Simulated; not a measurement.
# HfO2: Mg on a Hf site

Aim: put Mg on a Hf site into a supercell of HfO2, relax it, and see where its spin, its levels and any extra charge sit.

Method: DFT PBE, scalar-relativistic, plane waves, PAW.

**1. The system as given**

Symmetry: P2_12_12, No. 18, orthorhombic system. Conventional cell: a = 5.080 Å, b = 5.165 Å, c = 4.891 Å, α = 90.00°, β = 90.00°, γ = 90.00°. Hf (site symmetry 1) has 7 O at 1.99 to 2.25 Å as nearest neighbours. O (site symmetry 2) is surrounded by 4 Hf at 2.16 to 2.18 Å. O (site symmetry 2) is surrounded by 4 Hf at 2.13 to 2.15 Å. O (site symmetry 1) is surrounded by 3 Hf at 1.99 to 2.25 Å.

As a file:

```
Hf O
1.0
    -5.08032    5.16487    4.89088
     5.08032   -5.16487    4.89088
     5.08032    5.16487   -4.89088
Hf O
16 32
Direct
  0.00487 0.00267 0.27960
  0.50487 0.50267 0.27960
  0.50487 0.00267 0.77960
  0.00487 0.50267 0.77960
  0.74513 0.02474 0.49780
  0.24513 0.52474 0.49780
  0.24513 0.02474 0.99781
  0.74513 0.52474 0.99781
  0.72307 0.22526 0.22040
  0.22307 0.72526 0.22040
  0.22307 0.22526 0.72040
  0.72307 0.72526 0.72040
  0.02693 0.24733 0.00219
  0.52693 0.74733 0.00219
  0.52693 0.24733 0.50219
  0.02693 0.74733 0.50219
  0.96219 0.46219 0.00000
  0.46219 0.96219 0.00000
  0.46219 0.46219 0.50000
  0.96219 0.96219 0.50000
  0.28781 0.28781 0.00000
  0.78781 0.78781 0.00000
  0.78781 0.28781 0.50000
  0.28781 0.78781 0.50000
  0.75547 0.00547 0.25000
  0.25547 0.50547 0.25000
  0.25547 0.00547 0.75000
  0.75547 0.50547 0.75000
  0.49453 0.24453 0.25000
  0.99453 0.74453 0.25000
  0.99453 0.24453 0.75000
  0.49453 0.74453 0.75000
  0.27956 0.10433 0.48842
  0.77956 0.60433 0.48842
  0.77956 0.10433 0.98842
  0.27956 0.60433 0.98842
  0.97044 0.45886 0.32477
  0.47044 0.95886 0.32477
  0.47044 0.45886 0.82477
  0.97044 0.95886 0.82477
  0.61591 0.29114 0.01158
  0.11591 0.79114 0.01158
  0.11591 0.29114 0.51158
  0.61591 0.79114 0.51158
  0.13409 0.14567 0.17523
  0.63409 0.64567 0.17523
  0.63409 0.14567 0.67523
  0.13409 0.64567 0.67523
```

The runs take a perfect supercell of 48 atoms; the defect goes to fractional position (0.005, 0.003, 0.280).

**2. The perfect supercell**

File input.yaml:

```yaml
crystal:
  lattice:
    - [-5.080319, 5.164867, 4.890884]
    - [5.080319, -5.164867, 4.890884]
    - [5.080319, 5.164867, -4.890884]
  atoms:
    - { symbol: Hf, position: [0.004866, 0.002671, 0.279604] }
    - { symbol: Hf, position: [0.504866, 0.502671, 0.279604] }
    - { symbol: Hf, position: [0.504866, 0.002671, 0.779604] }
    - { symbol: Hf, position: [0.004866, 0.502671, 0.779604] }
    - { symbol: Hf, position: [0.745134, 0.024739, 0.497805] }
    - { symbol: Hf, position: [0.245134, 0.524739, 0.497805] }
    - { symbol: Hf, position: [0.245134, 0.024739, 0.997805] }
    - { symbol: Hf, position: [0.745134, 0.524739, 0.997805] }
    - { symbol: Hf, position: [0.723066, 0.225261, 0.220396] }
    - { symbol: Hf, position: [0.223066, 0.725261, 0.220396] }
    - { symbol: Hf, position: [0.223066, 0.225261, 0.720396] }
    - { symbol: Hf, position: [0.723066, 0.725261, 0.720396] }
    - { symbol: Hf, position: [0.026934, 0.247329, 0.002195] }
    - { symbol: Hf, position: [0.526934, 0.747329, 0.002195] }
    - { symbol: Hf, position: [0.526934, 0.247329, 0.502195] }
    - { symbol: Hf, position: [0.026934, 0.747329, 0.502195] }
    - { symbol: O, position: [0.962188, 0.462188, 0.0] }
    - { symbol: O, position: [0.462188, 0.962188, 0.0] }
    - { symbol: O, position: [0.462188, 0.462188, 0.5] }
    - { symbol: O, position: [0.962188, 0.962188, 0.5] }
    - { symbol: O, position: [0.287812, 0.287812, 0.0] }
    - { symbol: O, position: [0.787812, 0.787812, 0.0] }
    - { symbol: O, position: [0.787812, 0.287812, 0.5] }
    - { symbol: O, position: [0.287812, 0.787812, 0.5] }
    - { symbol: O, position: [0.755473, 0.005473, 0.25] }
    - { symbol: O, position: [0.255473, 0.505473, 0.25] }
    - { symbol: O, position: [0.255473, 0.005473, 0.75] }
    - { symbol: O, position: [0.755473, 0.505473, 0.75] }
    - { symbol: O, position: [0.494527, 0.244527, 0.25] }
    - { symbol: O, position: [0.994527, 0.744527, 0.25] }
    - { symbol: O, position: [0.994527, 0.244527, 0.75] }
    - { symbol: O, position: [0.494527, 0.744527, 0.75] }
    - { symbol: O, position: [0.279557, 0.104325, 0.488417] }
    - { symbol: O, position: [0.779557, 0.604325, 0.488417] }
    - { symbol: O, position: [0.779557, 0.104325, 0.988417] }
    - { symbol: O, position: [0.279557, 0.604325, 0.988417] }
    - { symbol: O, position: [0.970443, 0.45886, 0.324768] }
    - { symbol: O, position: [0.470443, 0.95886, 0.324768] }
    - { symbol: O, position: [0.470443, 0.45886, 0.824768] }
    - { symbol: O, position: [0.970443, 0.95886, 0.824768] }
    - { symbol: O, position: [0.615908, 0.29114, 0.011583] }
    - { symbol: O, position: [0.115908, 0.79114, 0.011583] }
    - { symbol: O, position: [0.115908, 0.29114, 0.511583] }
    - { symbol: O, position: [0.615908, 0.79114, 0.511583] }
    - { symbol: O, position: [0.134092, 0.145675, 0.175232] }
    - { symbol: O, position: [0.634092, 0.645675, 0.175232] }
    - { symbol: O, position: [0.634092, 0.145675, 0.675232] }
    - { symbol: O, position: [0.134092, 0.645675, 0.675232] }
basis:
  ecutwfc: 420
  fft_grid_basis: typed
kpoints:
  mp_grid: { grid: [2, 2, 2] }
hamiltonian:
  xc: pbe
  pseudopotentials: { kind: paw }
scf:
  occupations: { method: gaussian, width: 0.05 }
output:
  forces: true
  stress: false
  eigenvalues: true
  bader: false
  write_density: true
  volumetric_format: npy
```

Run with:

```sh
$ dft run input.yaml --threads 4 --pin off --max-ram 10240MiB --backend cpu --events-out ev --progress --plain --runs-dir out
```

What it wrote (excerpt; [...] marks lines left out):

```text
Warning: the atoms were moved onto the symmetric positions of the space group found under crystal.symmetry.tolerance 1.0e-5 (fractional; no operation is sought that the atoms, as they stand in a round, miss by more than twice it, and no atom is moved by as much as it), and the run uses [...]
Warning: RAYON_NUM_THREADS=4 ignored (pool sized by the plan → 4); use --threads N
[...]
Pseudopotentials: kind: paw
Pseudopotential: Hf, paw, valence charge 26, recommended cutoff 420 eV (normal), Hf.paw
Pseudopotential: O, paw, valence charge 6, recommended cutoff 420 eV (normal), O.paw
Functional definition: PBE
[...]
Crystal: 48 atoms, lattice volume = 513.331 Å³
Basis set: ecut = 420 eV, 10089 PW (Γ), exchange–correlation on 120×120×120 points (8 copies of the dense FFT grid, shifted against one another)
[...]
SCF iter   1: F=—  HF=-269781.994515 eV  |F-HF|=—  |Δ(HF+E_count)|=         —  Δρ=3.89e-3  dr2=3.76e-2  ethr=1.77e-3  ⟨swp⟩=5.0  Hψ=5600  notcnv=0  defer=134
[...]
SCF iter   9: F=-269781.996987 eV  HF=-269781.996987 eV  |F-HF|=7.33e-9  |Δ(HF+E_count)|=   5.49e-8  Δρ=1.66e-6  dr2=1.03e-8  ethr=1.64e-11  ⟨swp⟩=9.6  Hψ=7148  notcnv=0
[...]
SCF converged after 9 iterations
Free energy (F): -269781.996987 eV
[...]
E sigma→0 (E₀):  -269781.996987 eV
Fermi energy:    17.810033 eV
[...]
--- Forces (eV/Å), atoms counted from 1 ---
  atom   1  Hf    -0.06655771    -0.06320005     0.03881561
  atom   2  Hf    -0.06655771    -0.06320005     0.03881561
  atom   3  Hf    -0.06655771    -0.06320005     0.03881561
  atom   4  Hf    -0.06655771    -0.06320005     0.03881561
  atom   5  Hf    -0.06655771     0.06320005    -0.03881561
  atom   6  Hf    -0.06655771     0.06320005    -0.03881561
  atom   7  Hf    -0.06655771     0.06320005    -0.03881561
  atom   8  Hf    -0.06655771     0.06320005    -0.03881561
[...]
--- Band table (eV; the first three rows and the last of 5) ---
[...]
```

Wall time 9.1 s (4 threads of Intel Xeon 6975P-C (Granite Rapids), shared host); peak memory 3.6 GiB.

**3. Relaxing the defect cell**


Edit input.yaml of step 2 so:

```diff
@@ -6,3 +6,3 @@
   atoms:
-    - { symbol: Hf, position: [0.004866, 0.002671, 0.279604] }
+    - { symbol: Mg, position: [0.0010459734, 0.0012544951, 0.2827195492], spin: 0.5 }
     - { symbol: Hf, position: [0.504866, 0.502671, 0.279604] }
@@ -16,3 +16,3 @@
     - { symbol: Hf, position: [0.223066, 0.725261, 0.220396] }
-    - { symbol: Hf, position: [0.223066, 0.225261, 0.720396] }
+    - { symbol: Hf, position: [0.2151341835, 0.2235120042, 0.7081264045] }
     - { symbol: Hf, position: [0.723066, 0.725261, 0.720396] }
@@ -25,8 +25,8 @@
     - { symbol: O, position: [0.462188, 0.462188, 0.5] }
-    - { symbol: O, position: [0.962188, 0.962188, 0.5] }
+    - { symbol: O, position: [0.9565892618, 0.9629517952, 0.4988557866], spin: 0.5 }
     - { symbol: O, position: [0.287812, 0.287812, 0.0] }
-    - { symbol: O, position: [0.787812, 0.787812, 0.0] }
+    - { symbol: O, position: [0.7876693174, 0.784015162, 0.0023582062], spin: 0.5 }
     - { symbol: O, position: [0.787812, 0.287812, 0.5] }
     - { symbol: O, position: [0.287812, 0.787812, 0.5] }
-    - { symbol: O, position: [0.755473, 0.005473, 0.25] }
+    - { symbol: O, position: [0.7583700518, 0.0079958176, 0.2570661394], spin: 0.5 }
     - { symbol: O, position: [0.255473, 0.505473, 0.25] }
@@ -35,6 +35,6 @@
     - { symbol: O, position: [0.494527, 0.244527, 0.25] }
-    - { symbol: O, position: [0.994527, 0.744527, 0.25] }
+    - { symbol: O, position: [0.9920374836, 0.7404437492, 0.2458664442], spin: 0.5 }
     - { symbol: O, position: [0.994527, 0.244527, 0.75] }
     - { symbol: O, position: [0.494527, 0.744527, 0.75] }
-    - { symbol: O, position: [0.279557, 0.104325, 0.488417] }
+    - { symbol: O, position: [0.2762537779, 0.1006698744, 0.4885788162], spin: 0.5 }
     - { symbol: O, position: [0.779557, 0.604325, 0.488417] }
@@ -47,9 +47,11 @@
     - { symbol: O, position: [0.615908, 0.29114, 0.011583] }
-    - { symbol: O, position: [0.115908, 0.79114, 0.011583] }
-    - { symbol: O, position: [0.115908, 0.29114, 0.511583] }
+    - { symbol: O, position: [0.1111117078, 0.7838653279, 0.0103065696] }
+    - { symbol: O, position: [0.1164698147, 0.2947769341, 0.5152884533] }
     - { symbol: O, position: [0.615908, 0.79114, 0.511583] }
-    - { symbol: O, position: [0.134092, 0.145675, 0.175232] }
-    - { symbol: O, position: [0.634092, 0.645675, 0.175232] }
+    - { symbol: O, position: [0.1293722804, 0.1428793603, 0.1679338816], spin: 0.5 }
+    - { symbol: O, position: [0.6298652261, 0.6465215414, 0.1700810258] }
     - { symbol: O, position: [0.634092, 0.145675, 0.675232] }
     - { symbol: O, position: [0.134092, 0.645675, 0.675232] }
+magnetization:
+  spin_polarized: true
 basis:
@@ -67,5 +69,10 @@
   stress: false
-  eigenvalues: true
+  eigenvalues: false
   bader: false
-  write_density: true
+  write_density: false
   volumetric_format: npy
+  populations: true
+relax:
+  adjacent_minimum: "off"
+  max_steps: 30
+  f_tol: 0.05
```

Run with:

```sh
$ dft run input.yaml --threads 4 --pin off --max-ram 10240MiB --backend cpu --events-out ev --progress --plain --runs-dir out
```

What it wrote:

```text
settings of this run that can trade accuracy for cost: output.eigenvalues: false. Do not mix this run's numbers with those of runs without the same settings; the input reference describes each key
Warning: RAYON_NUM_THREADS=4 ignored (pool sized by the plan → 4); use --threads N
Engine: dft, x86_64-unknown-linux-gnu
[... 1 set-up line as earlier in the session ...]
Pseudopotential: Mg, paw, valence charge 10, recommended cutoff 420 eV (normal), Mg.paw
[... 3 set-up lines as earlier in the session ...]
  parameter kappa = 0.804
  parameter beta = 0.06672455060314922
  exchange = pbe_x(kappa = kappa, mu = beta*pi^2/3)
  correlation = pbe_c(beta = beta)
Crystal: 48 atoms, lattice volume = 513.331 Å³
Basis set: ecut = 420 eV, 10089 PW (Γ), exchange–correlation on 120×120×120 points (8 copies of the dense FFT grid, shifted against one another)
Bands: 358, of which v1, the nominal top of the filled ones, is band 296 counted from 1 (295 counted from 0)
Symmetry: 1 space group operations
Space group: P1 (ITA 1), of the structure as read, at distance tolerance 8.0e-5 Å
Magnetic group: BNS 1.1 (UNI 1), of the structure as read, at distance tolerance 8.0e-5 Å
k-points: 8
Non-local potential: Mg, projectors of the file, l = 0: 3, l = 1: 2, l = 2: 1
Non-local potential: Hf, projectors of the file, l = 0: 3, l = 1: 2, l = 2: 2, l = 3: 3
Non-local potential: O, projectors of the file, l = 0: 2, l = 1: 2, l = 2: 1
PAW form: soft (Blöchl's): semilocal exchange-correlation on the pseudo side does not see the compensation charge
PAW one-centre angular grid: Mg, 110 points (default); XC on 64 Gauss nodes
PAW one-centre angular grid: Hf, 590 points (default); XC on 64 Gauss nodes
PAW one-centre angular grid: O, 110 points (default); XC on 64 Gauss nodes
Initial density: superposition of atomic densities (chi_scale 0.1, normalization cell, long waves kept (reshape's long-wave potential 0.21 eV rms))
Starting moments: Σ|m| = 3.5 μB on 7 of 48 sites
Initial wavefunctions: pseudopotential atomic-orbital guess
Functional: x = pbe(κ = 0.804, μ = 0.2195149727645171), c = pbe(β = 0.06672455060314922)
SCF iter   1: F=—  HF=-255985.951285 eV  |F-HF|=—  |Δ(HF+E_count)|=         —  Δρ=5.24e-2 (↑5.24e-2 ↓5.20e-2)  dr2=6.08e1  dr2_m=1.04e0  M=2.000 μB ∫|m|=2.419 μB  β_m=0.30  ethr=3.10e-3  ⟨swp⟩=5.1  Hψ=21307  notcnv=0  defer=332
Mixer restart at iter 1: flushing history
preconditioner: auto → Kerker (q_TF=auto, 2.794 Å⁻¹)  [metal: Δε(μ)=0.031 eV  Ē_g=18.838 eV  σ=0.050 eV  W_gap=0.33  n_scr=192 (ndim 8)  ℏωp=38.6 eV  f_vac=0.000  D(μ)=8.93/eV (n_scr^D=50)]
spin=Collinear: Kerker preconditioning applied to the charge; magnetization (m = ρ↑ − ρ↓) channel mixes plain (no charge-response kernel on spin).
SCF iter   2: F=—  HF=-255976.745359 eV  |F-HF|=—  |Δ(HF+E_count)|=    9.21e0  Δρ=3.48e-2 (↑3.36e-2 ↓3.48e-2)  dr2=2.88e1  dr2_m=6.13e-1  M=2.000 μB ∫|m|=2.339 μB  β_m=0.52  ethr=3.10e-3  ⟨swp⟩=2.6  Hψ=10658  notcnv=0  defer=878
SCF iter   3: F=—  HF=-255976.012375 eV  |F-HF|=—  |Δ(HF+E_count)|=   7.33e-1  Δρ=1.66e-2 (↑1.32e-2 ↓1.66e-2)  dr2=6.41e0  dr2_m=1.31e-1  M=2.000 μB ∫|m|=2.244 μB  β_m=0.59  ethr=3.10e-3  ⟨swp⟩=2.5  Hψ=8940  notcnv=0  defer=876
SCF iter   4: F=—  HF=-255977.259025 eV  |F-HF|=—  |Δ(HF+E_count)|=    1.25e0  Δρ=9.05e-3 (↑6.28e-3 ↓9.05e-3)  dr2=1.49e0  dr2_m=6.57e-2  M=1.893 μB ∫|m|=2.124 μB  β_m=0.67  ethr=1.08e-3  ⟨swp⟩=2.1  Hψ=11002  notcnv=0  defer=873
SCF iter   5: F=—  HF=-255977.268330 eV  |F-HF|=—  |Δ(HF+E_count)|=   9.31e-3  Δρ=6.52e-3 (↑4.11e-3 ↓6.52e-3)  dr2=7.04e-1  dr2_m=3.41e-2  M=1.948 μB ∫|m|=2.147 μB  β_m=0.76  ethr=2.52e-4  ⟨swp⟩=2.1  Hψ=9662  notcnv=0  defer=872
SCF iter   6: F=—  HF=-255977.310181 eV  |F-HF|=—  |Δ(HF+E_count)|=   4.19e-2  Δρ=1.14e-2 (↑3.15e-3 ↓1.14e-2)  dr2=1.18e0  dr2_m=1.14e-1  M=1.877 μB ∫|m|=2.098 μB  β_m=0.64  ethr=1.19e-4  ⟨swp⟩=2.0  Hψ=9362  notcnv=0  defer=872
[... 123 lines left out ...]
    - { symbol: O, position: [0.4561365860903337, 0.4568903801219678, 0.49760297502661427] }
    - { symbol: O, position: [0.9586422257239126, 0.9587847572668855, 0.507228412699422] }
    - { symbol: O, position: [0.28927015793862987, 0.2895504133697869, 0.0029461953766650234] }
    - { symbol: O, position: [0.7815580823425173, 0.7821013573398615, -0.007502651647044269] }
    - { symbol: O, position: [0.7933894670239774, 0.2890689485044206, 0.49908813219605264] }
    - { symbol: O, position: [0.2892209847774834, 0.7941842577666598, 0.49905950208553507] }
    - { symbol: O, position: [0.7484741961217269, -0.00024375701116008397, 0.24843045885851012] }
    - { symbol: O, position: [0.25480195254846394, 0.5053310562575865, 0.2511234155510055] }
    - { symbol: O, position: [0.25076562843772277, 0.000481009845753666, 0.749830750038512] }
    - { symbol: O, position: [0.7523559774627582, 0.5007616280537414, 0.747772985552151] }
    - { symbol: O, position: [0.5004136289529881, 0.2498999318438433, 0.25144210499060926] }
    - { symbol: O, position: [0.9957827366784626, 0.7448383241401106, 0.2490020482334604] }
    - { symbol: O, position: [0.9943956506388677, 0.24569522990438258, 0.7496654685387116] }
    - { symbol: O, position: [0.49455205383673995, 0.7468862635135992, 0.7480679290456227] }
    - { symbol: O, position: [0.280092206437978, 0.11820475187577067, 0.4991835796238636] }
    - { symbol: O, position: [0.7830819600698564, 0.6074710351584733, 0.49893245873638364] }
    - { symbol: O, position: [0.77903025246705, 0.1033452477209873, 0.9883122332620611] }
    - { symbol: O, position: [0.2803885502583322, 0.6034942773341144, 0.993446942684874] }
    - { symbol: O, position: [0.970642969653287, 0.4573003432571281, 0.3213000419508839] }
    - { symbol: O, position: [0.4625732099121758, 0.9664215747845772, 0.32327399838725646] }
    - { symbol: O, position: [0.46788716959203497, 0.46130838423105053, 0.8266392974826196] }
    - { symbol: O, position: [0.9723768089725993, 0.9683396630982698, 0.8379719500646321] }
    - { symbol: O, position: [0.6100865187829881, 0.2861005889508791, 0.00549293829610889] }
    - { symbol: O, position: [0.10917895634453717, 0.783595695068689, -0.002062480301558589] }
    - { symbol: O, position: [0.12238112121192951, 0.2897524973353196, 0.5122274298802773] }
    - { symbol: O, position: [0.6115938452832694, 0.7888239509542735, 0.50937092249231] }
    - { symbol: O, position: [0.12504936016969553, 0.12883104218297903, 0.1623028065836568] }
    - { symbol: O, position: [0.639714242484914, 0.645619837292771, 0.17904647624805814] }
    - { symbol: O, position: [0.635693473799786, 0.14522296478677965, 0.6725320018761631] }
    - { symbol: O, position: [0.13866240120053558, 0.6417749564516427, 0.6712776705071196] }
--- Löwdin populations: 48 sites ---
  site symbol       q [e]    m [muB]
     0     Mg      8.3764    -0.0045
     1     Hf     24.6037    -0.0027
     2     Hf     24.6014    -0.0034
     3     Hf     24.6012    -0.0049
     4     Hf     24.6053    -0.0040
     5     Hf     24.6046    -0.0080
     6     Hf     24.5982    -0.0207
     7     Hf     24.6016    -0.0018
     8     Hf     24.6002    -0.0025
     9     Hf     24.6005    -0.0036
    10     Hf     24.6149    -0.0223
    11     Hf     24.5858    -0.0002
    12     Hf     24.5988    -0.0203
    13     Hf     24.6033    -0.0021
    14     Hf     24.5998    -0.0081
    15     Hf     24.6076    -0.0046
    16      O      6.6555     0.0024
    17      O      6.6563     0.0034
    18      O      6.6606     0.0272
    19      O      6.7291     0.0376
    20      O      6.6642     0.0010
    21      O      6.7401     0.0107
    22      O      6.6584     0.0191
    23      O      6.6592     0.0194
    24      O      6.7223     0.0070
    25      O      6.6208     0.0100
    26      O      6.6194     0.0107
    27      O      6.6135     0.0030
    28      O      6.6204     0.0087
    29      O      6.7193     0.0088
    30      O      6.6175     0.0103
    31      O      6.6136     0.0030
    32      O      6.6249     0.4320
    33      O      6.6743     0.0185
    34      O      6.6606     0.0105
    35      O      6.6822     0.0120
    36      O      6.6700     0.0178
    37      O      6.6690     0.0247
    38      O      6.6753     0.0113
    39      O      6.5766     0.3169
    40      O      6.6830     0.0087
    41      O      6.6599     0.0137
    42      O      6.6217     0.4018
    43      O      6.6759     0.0167
    44      O      6.6391     0.5807
    45      O      6.6577     0.0047
    46      O      6.6625     0.0283
    47      O      6.6615     0.0377
  spilling = 0.002588 (of n_electrons = 592.000000)
settings of this run that can trade accuracy for cost: output.eigenvalues: false. Do not mix this run's numbers with those of runs without the same settings; the input reference describes each key
```

Run time: 8.8 min. Hardware: 4 threads of Intel Xeon 6975P-C (Granite Rapids), shared host; peak memory 4.8 GiB.

```csv
step,energy from step 1 (eV),largest force component (eV/Å)
1,0.000,1.201
2,-0.417,0.552
3,-0.532,0.339
4,-0.575,0.122
5,-0.585,0.067
6,-0.578,0.228
7,-0.594,0.077
8,-0.597,0.080
9,-0.602,0.093
10,-0.606,0.092
11,-0.609,0.042
12,-0.609,0.042
```

(Part 1 of 4 ends here.)
